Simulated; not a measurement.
# F on a Ta(110) slab cut from the Im-3m phase: a line through an energy map, part 2 of 2

How does the energy of F on a Ta(110) slab cut from the Im-3m phase (3 atoms of substrate and one adsorbate in a 1 × 1 cell) vary with height of F4 above the plane of Ta3, at position of F4 along the second surface vector, from above Ta3 = 0.00 Å?

DFT LDA, scalar-relativistic, plane waves, PAW. Earlier steps stand in the parts before.

### 6 Point (0.00 Å, 2.83 Å)

Contents of input.yaml:

```yaml
crystal:
  lattice:
    - [2.8170508358, 0.0, 0.0]
    - [-0.9390169453, 2.6559409986, 0.0]
    - [0.0, 0.0, 21.4444204446]
  atoms:
    - { symbol: Ta, position: [0.5, 0.5, 0.1865287062] }
    - { symbol: Ta, position: [0.0, 0.0, 0.2901575819] }
    - { symbol: Ta, position: [0.5, 0.5, 0.393781705] }
    - { symbol: F, position: [0.5, 0.5, 0.5257507646], spin: 1.0 }
basis:
  ecutwfc: 420
kpoints:
  mp_grid: { grid: [10, 10, 1] }
hamiltonian:
  xc: lda
  pseudopotentials: { kind: paw, paw: { folder: soft_1 } }
scf:
  occupations: { method: gaussian, width: 0.1 }
output:
  forces: true
  eigenvalues: true
  populations: true
magnetization:
  spin_polarized: true
efield:
  axis: 3
  dipole_correction: true
  ramp_width: 0.04
```

On the command line:

```console
> dft run input.yaml --threads 1 --pin off --max-ram 3072MiB --backend cpu --events-out ev --progress --plain --runs-dir out
```

Standard output (excerpt; [...] marks lines left out):

```text
Warning: <dir> the record states the generating functional pbe (its physics header spells it `PBE`), which answers neither for hamiltonian.xc's functional nor for the lda family's — results may be inconsistent (PPs are generated against a specific XC)
[...]
Warning: RAYON_NUM_THREADS=1 ignored (pool sized by the plan → 1); use --threads N
[...]
Pseudopotentials: kind: paw
Pseudopotential: Ta, paw, valence charge 13, recommended cutoff 420 eV (normal), <dir>
Pseudopotential: F, paw, valence charge 7, recommended cutoff 420 eV (normal), <dir>
Functional definition: SPW92
[...]
Crystal: 4 atoms, lattice volume = 160.445 Å³
Basis set: ecut = 420 eV, 3149 PW (Γ)
Bands: 29, of which v1, the nominal top of the filled ones, is band 23 counted from 1 (22 counted from 0)
Symmetry: 4 space group operations
k-points: 31 of 100
[...]
Starting moments: Σ|m| = 1 μB on 1 of 4 sites
[...]
Per-site moments (μB) at R_I (Å): [(0.0011630030562983426, 1.1359641288399693), (0.004156499132738829, 1.1359302037903518), (0.028430762308052967, 1.1359302037903518), (0.5009406844399341, 1.1620334697720185)]
Free energy (F): -29838.874578 eV
[...]
E sigma→0 (E₀):  -29838.859913 eV
Entropy (-TS):   -0.029330 eV (-7.333 meV/atom)
Fermi energy:    1.408458 eV
Dipole field:    D = -0.268313 V/Å  (p = -0.237907 e·Å, saw-weighted, corrected)
Work function:   Φ+ = 10.7505 eV   Φ− = 4.9967 eV
Levels:          The Fermi level and band energies are counted from a zero that moves with the ramp; work functions are not
[...]
--- Forces (eV/Å), atoms counted from 1 ---
  atom   1  Ta    -0.00000000     0.00000000     0.03213618
  atom   2  Ta     0.00000000     0.00000000    -0.28286687
  atom   3  Ta    -0.00000000     0.00000000     2.71422198
  atom   4  F      0.00000000     0.00000000    -2.46425223
[...]
--- Band table (eV; the first three rows and the last of 62) ---
[...]
--- Löwdin populations: 4 sites ---
  site symbol       q [e]    m [muB]
     0     Ta     12.9798     0.0031
     1     Ta     12.8587     0.0018
     2     Ta     12.6838     0.0360
     3      F      7.2460     0.5036
  spilling = 0.005036 (of n_electrons = 46.000000)
```

Wall time 2.6 min (1 thread of Arm Neoverse V1, shared host); peak memory 0.74 GiB.

From the log: work function 10.75 eV (top face), 5.00 eV (bottom face); dipole along +c -0.238 e·Å per cell.

### 7 Grid point (0.00 Å, 3.33 Å)

Changes to input.yaml since step 6:

```diff
@@ -9,3 +9,3 @@
     - { symbol: Ta, position: [0.5, 0.5, 0.393781705] }
-    - { symbol: F, position: [0.5, 0.5, 0.5257507646], spin: 1.0 }
+    - { symbol: F, position: [0.5, 0.5, 0.5490668528], spin: 1.0 }
 basis:
```

On the command line:

```console
> dft run input.yaml --threads 1 --pin off --max-ram 3072MiB --backend cpu --events-out ev --progress --plain --runs-dir out
```

Standard output (excerpt; [...] marks lines left out):

```text
[...]
SCF converged after 14 iterations
an eigenvalue changed by more than its tolerance at an iteration that met the thresholds in force, so the SCF went on 1 time: the last check found none over its tolerance
Magnetization: 0.7150 μB (23.3575 up, 22.6425 down)
Absolute magnetization: 0.7825 μB (∫|ρ↑−ρ↓|, with the PAW one-centre terms)
Spin contamination: 0.0714 ħ² per cell (⟨S²⟩ above its minimum at these occupations)
Per-site moments (μB) at R_I (Å): [(-0.0018071706470899793, 1.1359641288399693), (-0.0011466765199339558, 1.1359302037903518), (0.01339774144772633, 1.1359302037903518), (0.718683989073024, 1.1620334697720185)]
Free energy (F): -29838.024407 eV
[...]
E sigma→0 (E₀):  -29838.012264 eV
Entropy (-TS):   -0.024285 eV (-6.071 meV/atom)
Fermi energy:    1.420895 eV
Dipole field:    D = -0.271512 V/Å  (p = -0.240743 e·Å, saw-weighted, corrected)
Work function:   Φ+ = 10.8058 eV   Φ− = 4.9834 eV
Levels:          The Fermi level and band energies are counted from a zero that moves with the ramp; work functions are not
[...]
--- Forces (eV/Å), atoms counted from 1 ---
  atom   1  Ta    -0.00000000    -0.00000000     0.02043766
  atom   2  Ta     0.00000000     0.00000000    -0.12886768
  atom   3  Ta    -0.00000000     0.00000000     1.24032689
  atom   4  F      0.00000000     0.00000000    -1.13132012
[...]
--- Band table (eV; the first three rows and the last of 62) ---
[...]
--- Löwdin populations: 4 sites ---
  site symbol       q [e]    m [muB]
     0     Ta     12.9815    -0.0035
     1     Ta     12.8381    -0.0043
     2     Ta     12.7758     0.0117
     3      F      7.1848     0.7167
  spilling = 0.004779 (of n_electrons = 46.000000)
```

Wall time 52 s (1 thread of Arm Neoverse V1, shared host); peak memory 0.47 GiB.

From the log: work function 10.81 eV (top face), 4.98 eV (bottom face); dipole along +c -0.241 e·Å per cell.

### 8 Grid point (0.00 Å, 4.03 Å)

Changes to input.yaml since step 7:

```diff
@@ -9,3 +9,3 @@
     - { symbol: Ta, position: [0.5, 0.5, 0.393781705] }
-    - { symbol: F, position: [0.5, 0.5, 0.5490668528], spin: 1.0 }
+    - { symbol: F, position: [0.5, 0.5, 0.5817093764], spin: 1.0 }
 basis:
```

On the command line:

```console
> dft run input.yaml --threads 1 --pin off --max-ram 3072MiB --backend cpu --events-out ev --progress --plain --runs-dir out
```

Standard output (excerpt; [...] marks lines left out):

```text
Warning: <dir> the record states the generating functional pbe (its physics header spells it `PBE`), which answers neither for hamiltonian.xc's functional nor for the lda family's — results may be inconsistent (PPs are generated against a specific XC)
[...]
Warning: RAYON_NUM_THREADS=1 ignored (pool sized by the plan → 1); use --threads N
[...]
Pseudopotentials: kind: paw
Pseudopotential: Ta, paw, valence charge 13, recommended cutoff 420 eV (normal), <dir>
Pseudopotential: F, paw, valence charge 7, recommended cutoff 420 eV (normal), <dir>
Functional definition: SPW92
[...]
Crystal: 4 atoms, lattice volume = 160.445 Å³
Basis set: ecut = 420 eV, 3149 PW (Γ)
Bands: 29, of which v1, the nominal top of the filled ones, is band 23 counted from 1 (22 counted from 0)
Symmetry: 4 space group operations
k-points: 31 of 100
[...]
Starting moments: Σ|m| = 1 μB on 1 of 4 sites
[...]
SCF iter   1: F=—  HF=-29840.045220 eV  |F-HF|=—  |Δ(HF+E_count)|=         —  Δρ=3.82e-2 (↑2.10e-2 ↓3.82e-2)  dr2=2.45e1  dr2_m=3.71e-1  M=0.387 μB ∫|m|=0.435 μB  β_m=0.49  ethr=3.10e-3  p=0.000 e·Å  D=6.95e-7 V/Å  ΔV_dip=-0.00 eV  dr2_dipole=7.69e0  V_vac-E_F(+/−)=7.94/7.94 eV  ⟨swp⟩=7.3 [...]
WARN: efield: at this solve's end the planar-averaged density reaches 1.30e-5 e/Å³ inside the ramp window [0.8175, 0.9508] (bound 1e-5 e/Å³); by the running means of the window's planes the mean density over a ramp is at most 1.22e-5 e/Å³, which is held to the bound (the quickstart, § The [...]
Free energy (F): -29837.532667 eV
[...]
E sigma→0 (E₀):  -29837.518163 eV
Entropy (-TS):   -0.029008 eV (-7.252 meV/atom)
Fermi energy:    1.412587 eV
Dipole field:    D = -0.273556 V/Å  (p = -0.242556 e·Å, saw-weighted, corrected)
Work function:   Φ+ = 10.8795 eV   Φ− = 5.0131 eV
Levels:          The Fermi level and band energies are counted from a zero that moves with the ramp; work functions are not
Vacuum region:   at the solve's end the planar-averaged density reaches 1.30e-5 e/Å³ inside the ramp window [0.8175, 0.9508] (bound 1e-5 e/Å³); by the running means of the window's planes the mean density over a ramp is at most 1.22e-5 e/Å³, which is held to the bound (the quickstart, § [...]
--- Forces (eV/Å), atoms counted from 1 ---
  atom   1  Ta     0.00000000     0.00000000    -0.03078155
  atom   2  Ta    -0.00000000    -0.00000000     0.04193025
  atom   3  Ta    -0.00000000     0.00000000     0.38724353
  atom   4  F      0.00000000     0.00000000    -0.39911192
[...]
--- Band table (eV; the first three rows and the last of 62) ---
[...]
--- Löwdin populations: 4 sites ---
  site symbol       q [e]    m [muB]
     0     Ta     12.9759     0.0032
     1     Ta     12.8327     0.0012
     2     Ta     12.8490     0.0266
     3      F      7.1292     0.8483
  spilling = 0.004634 (of n_electrons = 46.000000)
```

Run time: 84 s. Hardware: 1 thread of Arm Neoverse V1, shared host; peak memory 0.46 GiB.

This gives work function 10.88 eV (top face), 5.01 eV (bottom face); dipole along +c -0.243 e·Å per cell.

### 9 Results

The summary covers parts 1 to 2.

```
height of F4 above the plane of Ta3 (Å)  step  energy (eV)  slope (eV per Å)  magnetic moment (μB per cell)  work function of the top face (eV)  dipole moment (e·Å)
                                   1.71     3         0.00              −6.6                           0.00                                5.74                −0.03
                                   2.07     4         0.15               4.2                           0.00                                9.17                −0.17
                                   2.43     5         1.88               4.7                           0.00                               10.84                −0.24
                                   2.83     6         3.28               2.5                           0.54                               10.75                −0.24
                                   3.33     7         4.14               1.1                           0.71                               10.81                −0.24
                                   4.03     8         4.63               0.4                           0.88                               10.88                −0.24
```

Energies count from the lowest point of the line. Slopes come from the forces (and the stress, where the cell changes), not from differences of energies.

The lowest point computed is at the end of the line, 1.71 Å, but the slope there points inward, so the minimum lies between it and the next point. The highest point computed, at 4.03 Å, lies 4.63 eV above the lowest. This is one cut through a surface in two coordinates; the map's lowest point lies off it. The host is rigid and the atom is kept to this plane, so wells and barriers of the map are not those of diffusion. Spin-orbit coupling is left out for Ta.
